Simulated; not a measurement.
# TaN: symmetry broken, then relaxed

Aim: for TaN, break the symmetry and see whether a relaxation comes back.

Program: an electronic-structure code. Level of theory: DFT r2SCAN, scalar-relativistic, plane waves, PAW. These are calculated values, not measurements.

1 further run of the same task is left out (set aside as unsound or not needed). Runs told in other sessions of the task aren't counted.

## (1) Starting point

The structure is hexagonal, space group P6/mmm (No. 191). Conventional cell: a = 5.239 Å, b = 5.239 Å, c = 2.905 Å, α = 90.00°, β = 90.00°, γ = 120.00°. Around Ta (site symmetry 6/mmm) lie 6 N at 2.62 Å and 2 Ta at 2.90 Å. Ta (site symmetry -6m2) is surrounded by 6 N at 2.10 Å. Around N (site symmetry mmm) lie 6 Ta at 2.10 to 2.62 Å.

Coordinates:

```
Ta N
1.0
     5.23928    0.00000    0.00000
    -2.61964    4.53735    0.00000
     0.00000    0.00000    2.90478
Ta N
3 3
Direct
  0.00000 0.00000 0.00000
  0.33333 0.66667 0.50000
  0.66667 0.33333 0.50000
  0.50000 0.00000 0.00000
  0.50000 0.50000 0.00000
  0.00000 0.50000 0.00000
```

It is the result of an earlier relaxation at this level (volume 11.51 Å³/atom; gap on the mesh: none (metal)).

## (2) The reference cell

The reference gives a free energy of -30992.6779 eV, pressure 0.04 GPa, largest force 0.000 eV/Å and gap on the mesh none (metal). It was computed beforehand with the settings of the runs below.

## (3) The disturbance

All atoms moved at random, sigma 0.02 Å a component. Displacements in the unstrained cell, with the mean shift removed:

```tsv
atom	ux (Å)	uy (Å)	uz (Å)
Ta1	0.030	0.011	0.026
Ta2	0.015	-0.029	-0.004
Ta3	-0.011	0.034	0.004
N4	-0.013	-0.027	-0.011
N5	-0.029	0.003	-0.015
N6	0.008	0.008	0.000
```

## (4) The disturbed cell, one point

Contents of input.yaml:

```yaml
crystal:
  lattice:
    - [5.2392842521, 0.0, 0.0]
    - [-2.6196421261, 4.53735326, 0.0]
    - [0.0, 0.0, 2.9047770841]
  atoms:
    - { symbol: Ta, position: [0.006980493, 0.0024407162, 0.0090465402] }
    - { symbol: Ta, position: [0.3329341943, 0.6602562848, 0.4986375771] }
    - { symbol: Ta, position: [0.6681862136, 0.3407399071, 0.5013046238] }
    - { symbol: "N", position: [0.4946711616, -0.0058571435, -0.0037777356] }
    - { symbol: "N", position: [0.4948429937, 0.5007056721, -0.0051217798] }
    - { symbol: "N", position: [0.0023849438, 0.5017145634, -8.92257e-05] }
basis:
  ecutwfc: 500
kpoints:
  mp_grid: { grid: [6, 6, 12] }
hamiltonian:
  xc: r2scan
scf:
  occupations: { method: gaussian, width: 0.15 }
output:
  forces: true
  stress: true
  eigenvalues: true
```

Command:

```bash
dft run input.yaml --threads 2 --pin off --max-ram 5120MiB --backend cpu --events-out ev --progress --plain --runs-dir out
```

Log, shortened:

```text
Warning: RAYON_NUM_THREADS=2 ignored (pool sized by the plan → 2); use --threads N
[...]
Pseudopotentials: kind: paw
Pseudopotential: Ta, paw, valence charge 13, recommended cutoff 500 eV (meta_gga), Ta.paw
Pseudopotential: N, paw, valence charge 5, recommended cutoff 500 eV (meta_gga), N.paw
Functional definition: r2SCAN
[...]
Crystal: 6 atoms, lattice volume = 69.054 Å³
Basis set: ecut = 500 eV, 1763 PW (Γ), exchange–correlation on 160×160×96 points (64 copies of the dense FFT grid, shifted against one another)
Bands: 33, of which v1, the nominal top of the filled ones, is band 27 counted from 1 (26 counted from 0)
Symmetry: 1 space group operations
Space group: P1 (ITA 1), of the structure as read, at distance tolerance 4.1e-5 Å
k-points: 220 of 432 (time reversal used)
[...]
SCF iter   1: F=—  HF=-30992.416561 eV  |F-HF|=—  |Δ(HF+E_count)|=         —  Δρ=1.38e-2  dr2=1.72e-1  dr2_τ=4.61e-1  ethr=1.77e-3  ⟨swp⟩=5.2  Hψ=29526  notcnv=0
[...]
SCF iter   8: F=-30992.601610 eV  HF=-30992.601610 eV  |F-HF|=8.28e-9  |Δ(HF+E_count)|=   2.60e-8  Δρ=5.02e-6  dr2=1.85e-8  dr2_τ=3.06e-9  ethr=1.85e-10  ⟨swp⟩=10.6  Hψ=31326  notcnv=0
[...]
SCF converged after 8 iterations
Free energy (F): -30992.601610 eV
[...]
E sigma→0 (E₀):  -30992.597073 eV
Entropy (-TS):   -0.009074 eV (-1.512 meV/atom)
Fermi energy:    19.300168 eV
[...]
--- Forces (eV/Å), atoms counted from 1 ---
  atom   1  Ta     0.15718859     0.05656010    -0.26551964
  atom   2  Ta    -0.65430910     1.05944508    -0.11974796
  atom   3  Ta     0.36037596    -1.13910713    -0.22811776
  atom   4  N     -0.19775490     1.02840753     0.22246348
  atom   5  N      0.89520579    -0.73152325     0.34463972
  atom   6  N     -0.56071112    -0.27378057     0.04629382
[...]
--- Stress (GPa, compression-positive) ---
        2.305614      -0.842705       0.127334
       -0.842703      -1.617187       0.067004
        0.127334       0.067005       0.850320
  P = ⅓ Tr σ = 0.5129 GPa (5.129 kbar)
--- Band table (eV; the first three rows and the last of 220) ---
[...]
```

Run time: 14 s. Hardware: 2 threads of AMD EPYC 9R45 (Zen 5), shared host; peak memory 0.84 GiB.

[end of part 1 of 2]
